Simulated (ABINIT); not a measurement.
A run of ABINIT 10.8.3 (patched build):

Contents of run.abi:

```
# Pseudopotentials
pp_dirpath "./"
pseudos "Si.upf"

# Structure
acell 4.7969313421 5.2656053964 8.5294334826
rprim
    -0.0550326063    -0.0895506706     0.9944607029
     0.9961684270    -0.0693608273    -0.0532685714
    -0.0741656850     0.9929294927    -0.0926848088
ntypat 1
znucl 14
natom 2
typat 1 1
xred
     0.9669815000     0.9785314700     0.0148158000
     0.0330185000     0.5214685300     0.4851842000
chkprim 0
chksymtnons 0
tolsym 1.0e-6

# Plane-wave basis
ecut 14.0

# k points
kptopt 1
ngkpt 8 7 4
nshiftk 1
shiftk 0.0 0.0 0.0

# Exchange and correlation
ixc -120135

# Bands and occupations
nband 8
occopt 3
tsmear 0.00183747

# SCF cycle
nstep 100
tolvrs 1.0e-10

# Output
iomode 3
prtwf 0
prtden 0
prteig 0
prtebands 0
```

Potentials or basis: PseudoDojo NC SR PBEsol v0.4 stringent.

Run with:

```bash
$ abinit run.abi > log 2>&1
```

Hardware: 1 thread of AMD EPYC 9R45 96-Core Processor (Zen 5), with other jobs on the host.

Q: How long does it take, and how much memory?

A: Run time: 5.4 s on 1 thread of AMD EPYC 9R45 96-Core Processor (Zen 5), with other jobs on the host, peak memory 0.06 GiB. Counts: scf iterations 7, mpi ranks 1, k points 114, bands 8, plane waves 533.
